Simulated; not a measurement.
# Hf: stress in a strained cell

Aim: deform Hf (z strained by -3 % at fixed volume) and compute stress, forces and field gradients with LAPW, PAW and all-electron datasets made for the crystal.

Method: DFT PBE, scalar-relativistic.

## Step 1: The system as given

It takes space group Fm-3m (No. 225, cubic). Conventional cell: a = 4.440 Å, b = 4.440 Å, c = 4.440 Å, α = 90.00°, β = 90.00°, γ = 90.00°. Hf (site symmetry m-3m) is surrounded by 12 Hf at 3.14 Å.

Structure file:

```cif
data_structure
_symmetry_space_group_name_H-M 'Fm-3m'
_symmetry_Int_Tables_number 225
_cell_length_a 4.4400
_cell_length_b 4.4400
_cell_length_c 4.4400
_cell_angle_alpha 90.000
_cell_angle_beta 90.000
_cell_angle_gamma 90.000
_cell_volume 87.53
loop_
_atom_site_label
_atom_site_type_symbol
_atom_site_symmetry_multiplicity
_atom_site_Wyckoff_symbol
_atom_site_fract_x
_atom_site_fract_y
_atom_site_fract_z
_atom_site_occupancy
Hf1 Hf 4 a 0.00000 0.00000 0.00000 1
```

The file gives the conventional cell by its symmetry; the runs use the cell typed in the input.

## Step 2: After the deformation

Space group Fm-3m before, I4/mmm after.

## Step 3: All-electron LAPW

input.yaml reads:

```yaml
crystal:
  lattice:
    - [0.0, 2.2540684865, 2.1534]
    - [2.2540684865, 0.0, 2.1534]
    - [2.2540684865, 2.2540684865, 0.0]
  atoms:
    - { symbol: Hf, position: [0.0, 0.0, 0.0] }
kpoints:
  mp_grid: { grid: [13, 13, 13] }
scf:
  occupations: { method: fermi_dirac, width: 0.03 }
hamiltonian:
  xc: pbe
  pseudopotentials: { kind: all_electron, lapw: { basis_error: 0.001 } }
output:
  forces: true
  stress: true
  eigenvalues: true
```

Log, cut to the lines that bear on the results:

```text
LAPW: plane waves up to 7.514 Å⁻¹, error target 1.0e-3 eV per atom; small_component_spin mean_spin; Hf in spheres of 1.559 Å, 36 of its electrons in bands, Dirac shells []
[...]
Pseudopotentials: kind: all_electron
Pseudopotential: Hf, LAPW, valence charge 36, Koelling and Harmon's equation, gaussian nucleus
Functional definition: PBE
[...]
Crystal: 1 atoms, lattice volume = 21.882 Å³
Basis set: ecut = 215.09528197607332 eV, 161 PW (Γ), FFT grids on a1, a2, −a2+a3, exchange–correlation at level 2
Bands: 22, of which v1, the nominal top of the filled ones, is band 18 counted from 1 (17 counted from 0)
Symmetry: 16 space group operations
Space group: I4/mmm (ITA 139), of the structure as read, at distance tolerance 2.8e-5 Å
k-points: 196 of 2197
[...]
SCF iter   1: F=—  HF=-410250.262499 eV  |F-HF|=—  |Δ(HF+E_count)|=         —  Δρ=1.92e-2  dr2=5.81e-2  ethr=1.60e-4  ⟨swp⟩=2.8  Hψ=27476  notcnv=0
[...]
SCF iter   8: F=-410250.166408 eV  HF=-410250.166409 eV  |F-HF|=1.65e-8  |Δ(HF+E_count)|=   4.55e-8  Δρ=1.25e-5  dr2=3.24e-8  ethr=3.06e-9  ⟨swp⟩=2.0  Hψ=12975  notcnv=0
[...]
SCF converged after 8 iterations
Free energy (F): -410250.166408 eV
[...]
E sigma→0 (E₀):  -410250.164941 eV
Entropy (-TS):   -0.002934 eV (-2.934 meV/atom)
Fermi energy:    20.529287 eV
[...]
--- Forces (eV/Å), atoms counted from 1 ---
  atom   1  Hf    -0.00000000    -0.00000000     0.00000000
[...]
--- Stress (GPa, compression-positive) ---
        2.507818       0.000000       0.000000
        0.000000       2.507818       0.000000
        0.000000       0.000000       4.680298
  P = ⅓ Tr σ = 3.2320 GPa (32.320 kbar)
--- Band table (eV; the first three rows and the last of 196) ---
  k-point 0: bands = ["-180.5475", "-180.5457", "-180.5348", "-180.5348", "-180.5320", "-41.1341", "-9.3864", "-9.3864", "-9.3827", "8.9028", "8.9242", "8.9242", "8.9320", "9.0037", "9.0037", "9.0066", "13.2609", "21.7833", "21.7833", "22.2962", "24.4155", "25.1597"]
[...]
```

Run time: 11 s. Hardware: 1 thread, shared host.

In short: pressure 3.23 GPa; no gap.

## Step 4: PAW on the default files

input.yaml, as its differences from that of step 3:

```diff
@@ -13,3 +13,3 @@
   xc: pbe
-  pseudopotentials: { kind: all_electron, lapw: { basis_error: 0.001 } }
+  pseudopotentials: { kind: paw }
 output:
@@ -18 +18,2 @@
   eigenvalues: true
+  efg: { contact_densities: true }
```

Log, cut to the lines that bear on the results:

```text
Hf: output.efg is read without spin–orbit coupling, which moves field gradients at and beside such atoms by some per cent and up to a factor of two; PAW files take it under magnetization.noncollinear and magnetization.spin_orbit
[...]
Pseudopotentials: kind: paw
Pseudopotential: Hf, paw, valence charge 26, recommended cutoff 420 eV (normal)
[... 1 set-up line as earlier in the session ...]
[...]
Crystal: 1 atoms, lattice volume = 21.882 Å³
Basis set: ecut = 420 eV, 427 PW (Γ), exchange–correlation on 48×48×48 points (8 copies of the dense FFT grid, shifted against one another)
Bands: 17, of which v1, the nominal top of the filled ones, is band 13 counted from 1 (12 counted from 0)
[... 2 set-up lines as earlier in the session ...]
k-points: 196 of 2197
[...]
SCF converged after 6 iterations
Free energy (F): -15721.283211 eV
[...]
E sigma→0 (E₀):  -15721.281744 eV
Entropy (-TS):   -0.002935 eV (-2.935 meV/atom)
Fermi energy:    20.204487 eV
[...]
--- Forces (eV/Å), atoms counted from 1 ---
  atom   1  Hf     0.00000000     0.00000000     0.00000000
[...]
--- Stress (GPa, compression-positive) ---
        2.486355       0.000000       0.000000
        0.000000       2.486355       0.000000
        0.000000       0.000000       4.656902
  P = ⅓ Tr σ = 3.2099 GPa (32.099 kbar)
--- PAW observables at the nuclei: V_zz in 10²¹ V/m², potentials from the cell's mean, atoms counted from 1 ---
  atom   1  Hf V_zz =    +2.729138   η = 0.0000   by run symmetry: allowed
            electrostatic potential = -14184.085438 V   contact ρ = 7528684.659793 e/Å³
--- Band table (eV; the first three rows and the last of 196) ---
  k-point 0: bands = ["-41.4537", "-9.7094", "-9.7094", "-9.7058", "8.5835", "8.6051", "8.6051", "8.6129", "8.6846", "8.6846", "8.6874", "12.9365", "21.4595", "21.4595", "21.9727", "24.0919", "24.8358"]
[...]
```

It took 4.7 s on 1 thread, shared host.

Result: pressure 3.21 GPa; no gap; Vzz Hf 2.73 (η = 0.00) (10²¹ V/m²).

## Step 5: Datasets made for this crystal

input.yaml, as its differences from that of step 4:

```diff
@@ -13,3 +13,3 @@
   xc: pbe
-  pseudopotentials: { kind: paw }
+  pseudopotentials: { kind: all_electron, datasets: crystal }
 output:
```

Log, cut to the lines that bear on the results:

```text
[...]
band count auto-derived: 18 (N_el = 26.0; filled up to band 13; 17 by the electrons, moments and atoms)
Hf: output.efg is read without spin–orbit coupling, which moves field gradients at and beside such atoms by some per cent and up to a factor of two; PAW files take it under magnetization.noncollinear and magnetization.spin_orbit
[...]
[... 1 set-up line as earlier in the session ...]
Pseudopotential: Hf, paw, valence charge 26, recommended cutoff 400 eV (normal), Koelling and Harmon's equation, gaussian nucleus
[... 1 set-up line as earlier in the session ...]
[...]
Crystal: 1 atoms, lattice volume = 21.882 Å³
Basis set: ecut = 400 eV, 395 PW (Γ), exchange–correlation on 48×48×48 points (8 copies of the dense FFT grid, shifted against one another)
Bands: 18, of which v1, the nominal top of the filled ones, is band 13 counted from 1 (12 counted from 0)
[... 1 set-up line as earlier in the session ...]
[...]
Fermi energy:    20.529212 eV
[...]
  The terms above E_closure are by the made datasets' own strengths, without shells solved beside the bands.
--- Forces (eV/Å), atoms counted from 1 ---
  atom   1  Hf    -0.00000000     0.00000000    -0.00000000
[...]
--- Stress (GPa, compression-positive) ---
        2.505594       0.000000       0.000000
        0.000000       2.505594       0.000000
        0.000000       0.000000       4.678924
  P = ⅓ Tr σ = 3.2300 GPa (32.300 kbar)
--- PAW observables at the nuclei: V_zz in 10²¹ V/m², potentials from the cell's mean, atoms counted from 1 ---
  atom   1  Hf V_zz =    +2.707102   η = 0.0000   by run symmetry: allowed
            electrostatic potential = -14184.072820 V   contact ρ = 7525280.468626 e/Å³
--- Band table (eV; the first three rows and the last of 196) ---
  k-point 0: bands = ["-41.1342", "-9.3865", "-9.3865", "-9.3827", "8.9023", "8.9243", "8.9243", "8.9323", "9.0035", "9.0035", "9.0064", "13.2609", "21.7832", "21.7832", "22.2960", "24.4157"]
[...]
```

Wall time 11 s (1 thread, shared host).

This run gives: pressure 3.23 GPa; no gap; Vzz Hf 2.71 (η = 0.00) (10²¹ V/m²).

## Step 6: Stress and forces compared

Stress (GPa, compression positive):

```tsv
method	xx	yy	zz	yz	xz	xy
LAPW	2.51	2.51	4.68	0.00	0.00	0.00
PAW	2.49	2.49	4.66	0.00	0.00	0.00
crystal datasets	2.51	2.51	4.68	0.00	0.00	0.00
```

| method | pressure (GPa) | Vzz Hf (10²¹ V/m²) | SCF cycles, all passes | time |
| --- | --- | --- | --- | --- |
| LAPW | 3.23 | – | 8 | 11 s |
| PAW | 3.21 | 2.73 | 6 | 4.7 s |
| crystal datasets | 3.23 | 2.71 | 9 | 11 s |

## Step 7: Results

| quantity | value |
| --- | --- |
| pressure | LAPW 3.23, PAW 3.21, crystal datasets 3.23 GPa |
| largest shear or deviatoric stress (LAPW) | 1.45 GPa |

In words: The largest part of the stress beyond the pressure is 1.45 GPa in size, in the zz component. No run of the undeformed cell stands beside it, so the pressure holds what the given cell had before the change. PAW: stress within 0.02 GPa of LAPW. Crystal datasets: stress within 0.01 GPa of LAPW. Spin-orbit coupling is left out, though the cell holds Hf; in elements this heavy it can shift bands and gaps by tenths of an eV.
